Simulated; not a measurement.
# ScCrC2: a trial structure relaxed, part 2 of 2

Where does ScCrC2 go from the start given, structure listed in a database for this formula (P6_3/mmc, No. 194)?

DFT PBE, scalar-relativistic, plane waves, PAW. The steps go on from the part before.

## Step 3: The relaxation

input.yaml reads:

```yaml
crystal:
  lattice:
    - [3.2463818571, 0.0, 0.0]
    - [-1.6231909286, 2.8114491587, 0.0]
    - [0.0, 0.0, 9.01089591]
  atoms:
    - { symbol: Sc, position: [0.0, 0.0, 0.5] }
    - { symbol: Sc, position: [0.0, 0.0, 0.0] }
    - { symbol: Cr, position: [0.33333333, 0.66666667, 0.25] }
    - { symbol: Cr, position: [0.66666667, 0.33333333, 0.75] }
    - { symbol: C, position: [0.33333333, 0.66666667, 0.83425771] }
    - { symbol: C, position: [0.66666667, 0.33333333, 0.33425771] }
    - { symbol: C, position: [0.33333333, 0.66666667, 0.66574229] }
    - { symbol: C, position: [0.66666667, 0.33333333, 0.16574229] }
basis:
  ecutwfc: 420
kpoints:
  mp_grid: { grid: [12, 12, 4] }
hamiltonian:
  xc: pbe
scf:
  occupations: { method: gaussian, width: 0.1 }
output:
  forces: true
  stress: true
  eigenvalues: true
relax:
  adjacent_minimum: "off"
  f_tol: 0.01
  max_steps: 80
  cell: { stress_tol: 0.05 }
```

On the command line:

```
$ dft run input.yaml --threads 1 --pin off --max-ram 2560MiB --backend cpu --events-out ev --progress --plain --runs-dir out
```

What it wrote:

```text
Warning: RAYON_NUM_THREADS=1 ignored (pool sized by the plan → 1); use --threads N
Engine: dft, aarch64-unknown-linux-gnu
Pseudopotentials: kind: paw
Pseudopotential: Sc, paw, valence charge 11, recommended cutoff 420 eV (normal), Sc.paw
Pseudopotential: Cr, paw, valence charge 14, recommended cutoff 420 eV (normal), Cr.paw
Pseudopotential: C, paw, valence charge 4, recommended cutoff 420 eV (normal), C.paw
Functional definition: PBE
  parameter kappa = 0.804
  parameter beta = 0.06672455060314922
  exchange = pbe_x(kappa = kappa, mu = beta*pi^2/3)
  correlation = pbe_c(beta = beta)
Crystal: 8 atoms, lattice volume = 82.243 Å³
Basis set: ecut = 420 eV, 1627 PW (Γ), exchange–correlation on 48×48×128 points (8 copies of the dense FFT grid, shifted against one another)
Bands: 41, of which v1, the nominal top of the filled ones, is band 33 counted from 1 (32 counted from 0)
Symmetry: 24 space group operations
Space group: P63/mmc (ITA 194), of the structure as read, at distance tolerance 4.3e-5 Å
k-points: 57 of 576
Non-local potential: Sc, projectors of the file, l = 0: 3, l = 1: 2, l = 2: 3, l = 3: 1
Non-local potential: Cr, projectors of the file, l = 0: 3, l = 1: 2, l = 2: 3, l = 3: 1
Non-local potential: C, projectors of the file, l = 0: 2, l = 1: 2, l = 2: 1
PAW form: soft (Blöchl's): semilocal exchange-correlation on the pseudo side does not see the compensation charge
PAW one-centre angular grid: Sc, 590 points (default); XC on 64 Gauss nodes
PAW one-centre angular grid: Cr, 590 points (default); XC on 64 Gauss nodes
PAW one-centre angular grid: C, 110 points (default); XC on 64 Gauss nodes
Initial density: superposition of atomic densities (neutral atoms: chi_scale 0, normalization atom), corrected by the library's trained network
Initial wavefunctions: pseudopotential atomic-orbital guess
Functional: x = pbe(κ = 0.804, μ = 0.2195149727645171), c = pbe(β = 0.06672455060314922)
SCF iter   1: F=—  HF=-12033.760142 eV  |F-HF|=—  |Δ(HF+E_count)|=         —  Δρ=1.39e-2  dr2=1.46e-1  ethr=1.77e-3  ⟨swp⟩=4.1  Hψ=7941  notcnv=0
preconditioner: auto → Kerker (q_TF=auto, 2.630 Å⁻¹)  [metal: Δε(μ)=0.041 eV  Ē_g=7.058 eV  σ=0.100 eV  W_gap=0.23  n_scr=24 (ndim 8)  ℏωp=23.9 eV  f_vac=0.000  D(μ)=4.53/eV (n_scr^D=50)]
SCF iter   2: F=—  HF=-12033.735968 eV  |F-HF|=—  |Δ(HF+E_count)|=   2.42e-2  Δρ=5.00e-3  dr2=1.68e-2  ethr=2.22e-4  ⟨swp⟩=2.0  Hψ=3361  notcnv=0  defer=109
SCF iter   3: F=—  HF=-12033.732612 eV  |F-HF|=—  |Δ(HF+E_count)|=   3.36e-3  Δρ=1.41e-3  dr2=1.14e-3  ethr=2.54e-5  ⟨swp⟩=2.2  Hψ=2886  notcnv=0  defer=109
SCF iter   4: F=—  HF=-12033.732560 eV  |F-HF|=—  |Δ(HF+E_count)|=   5.15e-5  Δρ=4.66e-4  dr2=1.77e-4  ethr=1.73e-6  ⟨swp⟩=2.1  Hψ=2936  notcnv=0  defer=109
SCF iter   5: F=—  HF=-12033.732549 eV  |F-HF|=—  |Δ(HF+E_count)|=   1.16e-5  Δρ=1.33e-4  dr2=1.54e-5  ethr=2.68e-7  ⟨swp⟩=2.0  Hψ=2522  notcnv=0  defer=109
SCF iter   6: F=—  HF=-12033.732509 eV  |F-HF|=—  |Δ(HF+E_count)|=   3.99e-5  Δρ=2.62e-5  dr2=6.78e-7  ethr=2.33e-8  ⟨swp⟩=2.0  Hψ=2824  notcnv=0  defer=109
SCF iter   7: F=-12033.732509 eV  HF=-12033.732509 eV  |F-HF|=3.89e-8  |Δ(HF+E_count)|=   1.65e-8  Δρ=7.95e-6  dr2=7.61e-8  ethr=1.52e-10  ⟨swp⟩=8.5  Hψ=8480  notcnv=0
SCF 1 converged in 7 iterations: F = -12033.732509 eV  dr2 = 7.61e-8
relax step   1: F+E_penalty+E_count = -12033.73250895 eV  Δ(F+E_penalty+E_count) = +0.000e0 eV  max|allowed force component| = 9.392e-2 eV/Å  Δτ_max = 0.0000 Å  P = +1.362 GPa  Ω = 82.243 Å³  (7 SCF iters, dr2 threshold 1.00e-7 eV, accepted)
Crystal: 8 atoms, lattice volume = 82.596 Å³
Basis set: ecut = 420 eV, 1639 PW (Γ), exchange–correlation on 48×48×128 points (8 copies of the dense FFT grid, shifted against one another)
Initial density: handed on by an earlier stage of this run
Initial wavefunctions: those handed on with the density
iter 1 solved again at ethr=9.15e-6 eV; its pass at ethr=3.10e-3 eV (dr2=6.04e-3 eV) is discarded
SCF iter   1: F=—  HF=-12033.734416 eV  |F-HF|=—  |Δ(HF+E_count)|=         —  Δρ=2.21e-3  dr2=5.81e-3  ethr=9.15e-6  ⟨swp⟩=1.1  Hψ=9103  notcnv=0
preconditioner: auto → Kerker (q_TF=auto, 2.628 Å⁻¹)  [metal: Δε(μ)=0.048 eV  Ē_g=7.107 eV  σ=0.100 eV  W_gap=0.27  n_scr=24 (ndim 8)  ℏωp=23.8 eV  f_vac=0.000  D(μ)=4.81/eV (n_scr^D=50)]
SCF iter   2: F=—  HF=-12033.733924 eV  |F-HF|=—  |Δ(HF+E_count)|=   4.92e-4  Δρ=7.28e-4  dr2=8.15e-4  ethr=8.80e-6  ⟨swp⟩=1.8  Hψ=2403  notcnv=0
SCF iter   3: F=—  HF=-12033.733830 eV  |F-HF|=—  |Δ(HF+E_count)|=   9.39e-5  Δρ=1.66e-4  dr2=5.25e-5  ethr=1.23e-6  ⟨swp⟩=1.9  Hψ=2447  notcnv=0
SCF iter   4: F=—  HF=-12033.733780 eV  |F-HF|=—  |Δ(HF+E_count)|=   5.03e-5  Δρ=5.63e-5  dr2=2.62e-6  ethr=7.96e-8  ⟨swp⟩=2.0  Hψ=2833  notcnv=0
iter 5 did not close the SCF: its close was put off for the readings that it lacked (scf_convergence_deferred on its scf_iter line)
SCF iter   5: F=-12033.733779 eV  HF=-12033.733779 eV  |F-HF|=1.69e-7  |Δ(HF+E_count)|=   4.97e-7  Δρ=1.63e-5  dr2=2.92e-7  ethr=3.97e-9  ⟨swp⟩=2.0  Hψ=3178  notcnv=0
SCF iter   6: F=-12033.733779 eV  HF=-12033.733779 eV  |F-HF|=1.37e-8  |Δ(HF+E_count)|=   2.83e-8  Δρ=4.05e-6  dr2=2.35e-8  ethr=4.42e-10  ⟨swp⟩=2.3  Hψ=7684  notcnv=0
SCF 2 converged in 6 iterations: F = -12033.733779 eV  dr2 = 2.35e-8
relax step   2: F+E_penalty+E_count = -12033.73377928 eV  Δ(F+E_penalty+E_count) = -1.270e-3 eV  max|allowed force component| = 5.584e-2 eV/Å  Δτ_max = 0.0001 Å  P = +0.354 GPa  Ω = 82.596 Å³  energy of the carried Pulay correction = -6.768e-4 eV  (6 SCF iters, dr2 threshold 8.00e-7 eV, accepted)
Crystal: 8 atoms, lattice volume = 82.678 Å³
iter 1 solved again at ethr=5.27e-7 eV; its pass at ethr=3.10e-3 eV (dr2=3.48e-4 eV) is discarded
SCF iter   1: F=—  HF=-12033.734008 eV  |F-HF|=—  |Δ(HF+E_count)|=         —  Δρ=5.96e-4  dr2=3.29e-4  ethr=5.27e-7  ⟨swp⟩=2.0  Hψ=10455  notcnv=0
preconditioner: auto → Kerker (q_TF=auto, 2.628 Å⁻¹)  [metal: Δε(μ)=0.049 eV  Ē_g=7.102 eV  σ=0.100 eV  W_gap=0.27  n_scr=24 (ndim 8)  ℏωp=23.8 eV  f_vac=0.000  D(μ)=4.84/eV (n_scr^D=50)]
SCF iter   2: F=—  HF=-12033.733927 eV  |F-HF|=—  |Δ(HF+E_count)|=   8.13e-5  Δρ=2.27e-4  dr2=4.63e-5  ethr=4.99e-7  ⟨swp⟩=2.1  Hψ=2687  notcnv=0
SCF iter   3: F=—  HF=-12033.733915 eV  |F-HF|=—  |Δ(HF+E_count)|=   1.22e-5  Δρ=6.33e-5  dr2=3.53e-6  ethr=7.01e-8  ⟨swp⟩=2.0  Hψ=2944  notcnv=0
iter 4 did not close the SCF: its close was put off for the readings that it lacked (scf_convergence_deferred on its scf_iter line)
SCF iter   4: F=-12033.733914 eV  HF=-12033.733914 eV  |F-HF|=1.55e-7  |Δ(HF+E_count)|=   6.80e-7  Δρ=1.94e-5  dr2=2.71e-7  ethr=5.35e-9  ⟨swp⟩=2.0  Hψ=3147  notcnv=0
iter 5 did not close the SCF: its close was put off for the readings that it lacked (scf_convergence_deferred on its scf_iter line)
SCF iter   5: F=-12033.733914 eV  HF=-12033.733914 eV  |F-HF|=2.17e-9  |Δ(HF+E_count)|=   2.33e-8  Δρ=3.70e-6  dr2=1.01e-8  ethr=4.10e-10  ⟨swp⟩=2.1  Hψ=3098  notcnv=0
SCF iter   6: F=-12033.733914 eV  HF=-12033.733914 eV  |F-HF|=9.17e-10  |Δ(HF+E_count)|=  1.86e-10  Δρ=1.30e-6  dr2=1.75e-9  ethr=1.53e-11  ⟨swp⟩=1.8  Hψ=6317  notcnv=0
SCF 3 converged in 6 iterations: F = -12033.733914 eV  dr2 = 1.75e-9
relax step   3: F+E_penalty+E_count = -12033.73391422 eV  Δ(F+E_penalty+E_count) = -1.349e-4 eV  max|allowed force component| = 1.244e-2 eV/Å  Δτ_max = 0.0013 Å  P = +0.036 GPa  Ω = 82.678 Å³  energy of the carried Pulay correction = -8.329e-4 eV  (6 SCF iters, dr2 threshold 5.18e-7 eV, accepted)
Crystal: 8 atoms, lattice volume = 82.694 Å³
iter 1 solved again at ethr=1.99e-8 eV; its pass at ethr=3.10e-3 eV (dr2=1.31e-5 eV) is discarded
SCF iter   1: F=—  HF=-12033.733957 eV  |F-HF|=—  |Δ(HF+E_count)|=         —  Δρ=1.20e-4  dr2=1.37e-5  ethr=1.99e-8  ⟨swp⟩=2.6  Hψ=10973  notcnv=0
preconditioner: auto → Kerker (q_TF=auto, 2.628 Å⁻¹)  [metal: Δε(μ)=0.046 eV  Ē_g=7.104 eV  σ=0.100 eV  W_gap=0.26  n_scr=24 (ndim 8)  ℏωp=23.8 eV  f_vac=0.000  D(μ)=4.87/eV (n_scr^D=50)]
SCF iter   2: F=—  HF=-12033.733922 eV  |F-HF|=—  |Δ(HF+E_count)|=   3.41e-5  Δρ=5.83e-5  dr2=2.93e-6  ethr=1.99e-8  ⟨swp⟩=1.0  Hψ=2346  notcnv=0
SCF iter   3: F=—  HF=-12033.733922 eV  |F-HF|=—  |Δ(HF+E_count)|=   4.04e-7  Δρ=1.37e-5  dr2=2.27e-7  ethr=4.44e-9  ⟨swp⟩=1.3  Hψ=2548  notcnv=0
iter 4 did not close the SCF: its close was put off for the readings that it lacked (scf_convergence_deferred on its scf_iter line)
SCF iter   4: F=-12033.733922 eV  HF=-12033.733922 eV  |F-HF|=6.92e-9  |Δ(HF+E_count)|=   2.70e-8  Δρ=3.88e-6  dr2=1.26e-8  ethr=3.44e-10  ⟨swp⟩=2.0  Hψ=2877  notcnv=0
iter 5 did not close the SCF: its close was put off for the readings that it lacked (scf_convergence_deferred on its scf_iter line)
SCF iter   5: F=-12033.733922 eV  HF=-12033.733922 eV  |F-HF|=5.97e-10  |Δ(HF+E_count)|=   1.86e-9  Δρ=9.91e-7  dr2=1.02e-9  ethr=1.90e-11  ⟨swp⟩=2.0  Hψ=3149  notcnv=0
SCF iter   6: F=-12033.733922 eV  HF=-12033.733922 eV  |F-HF|=3.09e-11  |Δ(HF+E_count)|=  1.49e-10  Δρ=2.08e-7  dr2=6.04e-11  ethr=1.54e-12  ⟨swp⟩=1.1  Hψ=5749  notcnv=0
SCF 4 converged in 6 iterations: F = -12033.733922 eV  dr2 = 6.04e-11
relax step   4: F+E_penalty+E_count = -12033.73392198 eV  Δ(F+E_penalty+E_count) = -7.759e-6 eV  max|allowed force component| = 9.137e-3 eV/Å  Δτ_max = 0.0001 Å  P = -0.011 GPa  Ω = 82.694 Å³  energy of the carried Pulay correction = -8.639e-4 eV  (6 SCF iters, dr2 threshold 1.24e-7 eV, accepted)
Initial wavefunctions: pseudopotential atomic-orbital guess (no wavefunctions were taken with the density)
iter 1 solved again at ethr=1.26e-7 eV; its pass at ethr=3.10e-3 eV (dr2=8.34e-5 eV) is discarded
SCF iter   1: F=—  HF=-12033.734797 eV  |F-HF|=—  |Δ(HF+E_count)|=         —  Δρ=1.43e-4  dr2=4.38e-7  ethr=1.26e-7  ⟨swp⟩=3.6  Hψ=13545  notcnv=0
preconditioner: auto → Kerker (q_TF=auto, 2.628 Å⁻¹)  [metal: Δε(μ)=0.046 eV  Ē_g=7.105 eV  σ=0.100 eV  W_gap=0.25  n_scr=24 (ndim 8)  ℏωp=23.8 eV  f_vac=0.000  D(μ)=4.88/eV (n_scr^D=50)]
SCF iter   2: F=—  HF=-12033.734807 eV  |F-HF|=—  |Δ(HF+E_count)|=   9.97e-6  Δρ=7.26e-5  dr2=1.06e-7  ethr=6.64e-10  ⟨swp⟩=2.1  Hψ=2916  notcnv=0
SCF iter   3: F=—  HF=-12033.734823 eV  |F-HF|=—  |Δ(HF+E_count)|=   1.55e-5  Δρ=2.86e-6  dr2=5.14e-10  ethr=1.61e-10  ⟨swp⟩=1.9  Hψ=3171  notcnv=0
iter 4 did not close the SCF: its close was put off for the readings that it lacked (scf_convergence_deferred on its scf_iter line)
SCF iter   4: F=-12033.734823 eV  HF=-12033.734823 eV  |F-HF|=7.64e-11  |Δ(HF+E_count)|=   1.97e-8  Δρ=3.55e-7  dr2=2.39e-11  ethr=1.00e-12  ⟨swp⟩=2.0  Hψ=3192  notcnv=0
iter 5 did not close the SCF: its close was put off for the readings that it lacked (scf_convergence_deferred on its scf_iter line)
SCF iter   5: F=-12033.734823 eV  HF=-12033.734823 eV  |F-HF|=0.00e0  |Δ(HF+E_count)|=  8.37e-11  Δρ=1.06e-7  dr2=5.61e-12  ethr=1.00e-12  ⟨swp⟩=1.0  Hψ=2337  notcnv=0
iter 6 did not close the SCF: its close was put off for the readings that it lacked (scf_convergence_deferred on its scf_iter line)
SCF iter   6: F=-12033.734823 eV  HF=-12033.734823 eV  |F-HF|=1.82e-12  |Δ(HF+E_count)|=  5.46e-12  Δρ=1.68e-8  dr2=2.37e-13  ethr=1.00e-12  ⟨swp⟩=1.0  Hψ=2337  notcnv=0
iter 7 did not close the SCF: its close was put off for the readings that it lacked (scf_convergence_deferred on its scf_iter line)
SCF iter   7: F=-12033.734823 eV  HF=-12033.734823 eV  |F-HF|=1.82e-12  |Δ(HF+E_count)|=  1.82e-12  Δρ=5.78e-9  dr2=4.71e-14  ethr=1.00e-12  ⟨swp⟩=1.0  Hψ=2337  notcnv=0
SCF iter   8: F=-12033.734823 eV  HF=-12033.734823 eV  |F-HF|=1.82e-12  |Δ(HF+E_count)|=    0.00e0  Δρ=3.11e-9  dr2=9.32e-15  ethr=1.00e-12  ⟨swp⟩=2.0  Hψ=5344  notcnv=0
SCF 5 converged in 8 iterations: F = -12033.734823 eV  dr2 = 9.32e-15
relax step   5: F+E_penalty+E_count = -12033.73482287 eV  Δ(F+E_penalty+E_count) = -9.009e-4 eV  max|allowed force component| = 9.050e-3 eV/Å  Δτ_max = 0.0000 Å  P = +0.003 GPa  Ω = 82.694 Å³  stress off target by 1.43e-2 GPa  SCF on the basis re-selected at this cell (its energy is not comparable with the rows above)  (8 SCF iters)
basis re-selected at this cell: Δ(F+E_penalty+E_count) = -9.009e-4 eV, ΔP = +0.013 GPa vs the last step (what re-selecting the basis moved, of the pressure what is left beyond the Pulay correction that the steps carried, after the strain that the cell walked since its last selection, with what the two solves' SCF thresholds leave and, on support functions, any second-order correction that the steps lacked; it is no measure of the basis error at this ecutwfc). This SCF's stress stands 1.43e-2 GPa from its target on what of the cell is left free (relax.cell.stress_tol is 5.00e-2 GPa) and its largest allowed force component is 9.05e-3 eV/Å (relax.f_tol is 1.00e-2 eV/Å): within both
SCF converged after 8 iterations
Free energy (F): -12033.734823 eV
Harris-Foulkes:  -12033.734823 eV  (|F-HF|=1.82e-12)
Internal energy: -12033.710441 eV  (E = F + TS)
E sigma→0 (E₀):  -12033.722632 eV
Entropy (-TS):   -0.024382 eV (-3.048 meV/atom)
Fermi energy:    15.072335 eV
--- Per-component energies (eV) ---
  E_band       = -533.069781
  E_kinetic    = 1575.367810
  E_local      = -4696.905024  (includes V_loc(G=0)·N_el)
  E_nonlocal   = 426.849024
  E_hartree    = 1879.770107
  E_xc         = -686.863920
  E_vxc        = -862.057742  (∫ρ·V_xc dr)
  E_paw        = -4696.414380  (= ΣΔE_a)
  E_vpaw       = -735.864818  (= ΣTr[D̂ρ^β])
  E_aug_tail   = 0.000760  (compensation charges beyond the density's cutoff)
  E_ewald      = -5835.514818
  E_smearing   = -0.024382  (= −TS)
  E_closure    = 0.000000  (closes the sum)
  Σ components = -12033.734823   (vs F -12033.734823, Δ=0.00e0)
--- Forces (eV/Å), atoms counted from 1 ---
  atom   1  Sc    -0.00000000     0.00000000     0.00000000
  atom   2  Sc     0.00000000     0.00000000     0.00000000
  atom   3  Cr     0.00000000     0.00000000     0.00000000
  atom   4  Cr    -0.00000000    -0.00000000    -0.00000000
  atom   5  C     -0.00000000    -0.00000000     0.00905044
  atom   6  C      0.00000000     0.00000000     0.00905044
  atom   7  C     -0.00000000    -0.00000000    -0.00905044
  atom   8  C      0.00000000     0.00000000    -0.00905044
  max |Σ_I F_I| component: 8.79e-17 eV/Å
--- Stress (GPa, compression-positive) ---
       -0.003081       0.000000      -0.000000
       -0.000000      -0.003081      -0.000000
       -0.000000      -0.000000       0.014322
  P = ⅓ Tr σ = 0.0027 GPa (0.027 kbar)
--- Band table (eV; the first three rows and the last of 57) ---
  k-point 0: bands = ["-56.9396", "-56.9396", "-34.0701", "-34.0688", "-28.4614", "-28.4614", "-28.4614", "-28.4614", "-28.0464", "-28.0426", "-12.8808", "-12.8500", "-12.5392", "-12.5392", "-12.5388", "-12.5388", "-0.8924", "-0.5750", "5.1917", "7.1469", "7.9588", "9.2736", "9.2736", "9.5580", "9.5580", "10.7176", "12.7547", "12.7547", "13.3948", "13.3948", "15.1276", "15.7237", "15.8951", "15.8951", "15.9675", "16.1377", "16.1588", "16.1588", "17.8618", "17.8618", "17.9497"]
  k-point 1: bands = ["-56.9396", "-56.9396", "-34.0699", "-34.0690", "-28.4614", "-28.4614", "-28.4614", "-28.4614", "-28.0458", "-28.0432", "-12.8763", "-12.8545", "-12.5391", "-12.5391", "-12.5388", "-12.5388", "-0.8490", "-0.6250", "5.3679", "6.5640", "8.6282", "9.3112", "9.3112", "9.5117", "9.5117", "10.3784", "12.8415", "12.8415", "13.2894", "13.2894", "15.2897", "15.6973", "15.9956", "16.0250", "16.0250", "16.1066", "16.2732", "16.2732", "17.4786", "17.4786", "17.5774"]
  k-point 2: bands = ["-56.9396", "-56.9396", "-34.0694", "-34.0694", "-28.4614", "-28.4614", "-28.4614", "-28.4614", "-28.0445", "-28.0445", "-12.8655", "-12.8655", "-12.5390", "-12.5390", "-12.5390", "-12.5390", "-0.7403", "-0.7403", "5.8579", "5.8579", "9.4071", "9.4071", "9.4071", "9.4071", "9.5757", "9.5757", "13.0568", "13.0568", "13.0568", "13.0568", "15.5573", "15.5573", "16.0504", "16.0504", "16.3015", "16.3015", "16.3015", "16.3015", "17.2290", "17.2290", "17.2290"]
  k-point 56: bands = ["-56.9315", "-56.9315", "-34.0173", "-34.0173", "-28.5358", "-28.5358", "-28.5148", "-28.5148", "-28.0336", "-28.0336", "-12.7973", "-12.7973", "-12.7937", "-12.7937", "-12.7745", "-12.7745", "0.4607", "0.4607", "6.5514", "6.5514", "9.1594", "9.1594", "9.3470", "9.3470", "10.5861", "10.5861", "11.1148", "11.1148", "12.8658", "12.8658", "13.5715", "13.5715", "13.7953", "13.7953", "15.5621", "15.5621", "15.9723", "15.9723", "18.4259", "18.4259", "18.5104"]
--- Relaxed structure (4 steps of the walk, 4 accepted, 1 SCFs on fresh bases) ---
  F+E_penalty+E_count = -12033.73482287 eV   max|allowed force component| = 9.050e-3 eV/Å   (the final SCF, on the basis selected at the relaxed cell)
  cell:  # Å, volume = 82.6944 Å³
    - [3.2547188475617914, 2.894163936722195e-11, -1.7507147948023847e-19]
    - [-1.62735942380596, 2.8186692041500523, 8.753573974146798e-20]
    - [-4.8594125639819315e-19, 1.7292772162739576e-33, 9.014016965413605]
  atoms:
    - { symbol: Sc, position: [-4.81482486096809e-35, 2.58670575453023e-35, 0.49999999999999994] }
    - { symbol: Sc, position: [-3.6312370562290506e-35, -8.38449451411776e-36, -2.6320271324852544e-21] }
    - { symbol: Cr, position: [0.3333333333333333, 0.6666666666666666, 0.24999999999999997] }
    - { symbol: Cr, position: [0.6666666666666667, 0.33333333333333337, 0.7499999999999999] }
    - { symbol: C, position: [0.3333333333333333, 0.6666666666666666, 0.8343820829961385] }
    - { symbol: C, position: [0.6666666666666667, 0.33333333333333337, 0.3343820829961386] }
    - { symbol: C, position: [0.3333333333333333, 0.6666666666666666, 0.6656179170038614] }
    - { symbol: C, position: [0.6666666666666667, 0.33333333333333337, 0.1656179170038614] }
```

Run time: 67 s. Hardware: 1 thread of Arm Neoverse V1, shared host; peak memory 0.44 GiB.

The steps of the relaxation:

```
step  energy from step 1 (eV/cell)  largest force component (eV/Å)  pressure (GPa)  volume (Å³)
   1                        0.0000                          0.0939            1.36        82.24
   2                       -0.0013                          0.0558            0.35        82.60
   3                       -0.0014                          0.0124            0.04        82.68
   4                       -0.0014                          0.0091           -0.01        82.69
   5                       -0.0023                          0.0091            0.00        82.69
```

Step 1 is the start. Step 5 repeats the geometry before it on a plane-wave basis chosen anew for that cell, so its energy need not be comparable with the rows above.

|  | before | after | change |
| --- | --- | --- | --- |
| a (Å) | 3.246 | 3.255 | +0.3 % |
| b (Å) | 3.246 | 3.255 | +0.3 % |
| c (Å) | 9.011 | 9.014 | 0.0 % |
| volume (Å³/atom) | 10.28 | 10.34 | +0.5 % |
| shortest distance (Å) | 1.518 | 1.521 | +0.2 % |
| space group (0.01 Å) | P6_3/mmc | P6_3/mmc | same |

Forces and stress were held to the start's 24 operations: a distortion of lower symmetry was not tested.

## Step 4: A run with other settings

Changes to input.yaml since step 3:

```diff
@@ -20,8 +20,10 @@
   xc: pbe
+  hubbard: { sites: [{ species: Cr, l: d, u_eff: 20.0 }] }
 scf:
   occupations: { method: gaussian, width: 0.1 }
+  max_iter: 100
 output:
   forces: true
+  eigenvalues: true
   stress: true
-  eigenvalues: true
 relax:
```

On the command line:

```
$ dft run input.yaml --threads 1 --pin off --max-ram 2560MiB --backend cpu --events-out ev --progress --plain --runs-dir out
```

What it wrote, cut to the lines that bear on the results:

```text
Warning: RAYON_NUM_THREADS=1 ignored (pool sized by the plan → 1); use --threads N
[...]
Sc: projections on atomic orbitals take those of the free atom [Ne] 3s2 3p6 3d1 4s2, of charge +0.00 (hamiltonian.pseudopotentials.projection_atoms); the dataset's partial waves leave at most 3.7e-7 of an orbital's norm unspanned inside its sphere
[...]
    - { symbol: Cr, position: [0.33333333333333326, 0.6666666666666666, 0.24999999999999994] }
    - { symbol: Cr, position: [0.6666666666666665, 0.3333333333333333, 0.7499999999999997] }
    - { symbol: C, position: [0.33333333333333326, 0.6666666666666666, 0.8273199605874149] }
    - { symbol: C, position: [0.6666666666666665, 0.3333333333333333, 0.32731996058741497] }
    - { symbol: C, position: [0.33333333333333326, 0.6666666666666666, 0.6726800394125848] }
    - { symbol: C, position: [0.6666666666666665, 0.3333333333333333, 0.1726800394125849] }
```

It took 4.3 min on 1 thread of Arm Neoverse V1, shared host; peak memory 0.68 GiB.

## Step 5: Can this result be trusted?

The program finished normally, with warnings (filled band counts differ across k points). Convergence says nothing about whether the input makes sense.

Look at the input: hamiltonian.hubbard.sites is [{species: Cr, l: d, u_eff: 20.0}]. The U is far outside the few eV that correlated shells need; it reshapes the shell's occupations.

The way back: delete hamiltonian.hubbard.sites.

| run | ending | energy change | pressure (GPa) | gap (eV) | force (eV/Å) | cycles | time |
| --- | --- | --- | --- | --- | --- | --- | --- |
| step 3 | converged | 0 | 0.0 | 0.00 | 0.01 | - | 67 s |
| altered | converged | +4.06 eV/atom (Hubbard term changed: no physical gain or loss) | 0.0 | 0.00 | 0.00 | - | 4.3 min |

Changing the Hubbard U moves the energy by +4.06 eV/atom, and the final volume goes from 82.69 to 102.64 Å³. The U term adds an energy of its own, so the shift says nothing about which run is better. Cost: 4.3 min against 67 s.

## Step 6: Results

This closing draws on all 2 parts. Changes of volume or cell count from the first structure of part 1.

Formation energies count from the elements, computed with the same settings in runs not shown here.

| quantity | value |
| --- | --- |
| cell | a = 3.255 Å, b = 3.255 Å, c = 9.014 Å, α = 90.00°, β = 90.00°, γ = 120.00° |
| space group | P6_3/mmc (No. 194) |
| volume | 10.34 Å³/atom |
| gap on the mesh | none (metal) |
| formation energy from the elements | -0.353 eV/atom |

In words: The space group stayed P6_3/mmc, and from the first guess the volume went from 10.28 to 10.34 Å³/atom. With -0.35 eV/atom it lies under the elements, which doesn't yet make it stable against other compounds of them. A spin-polarised run here lost its starting moments, which speaks against magnetism, though one start doesn't rule it out.
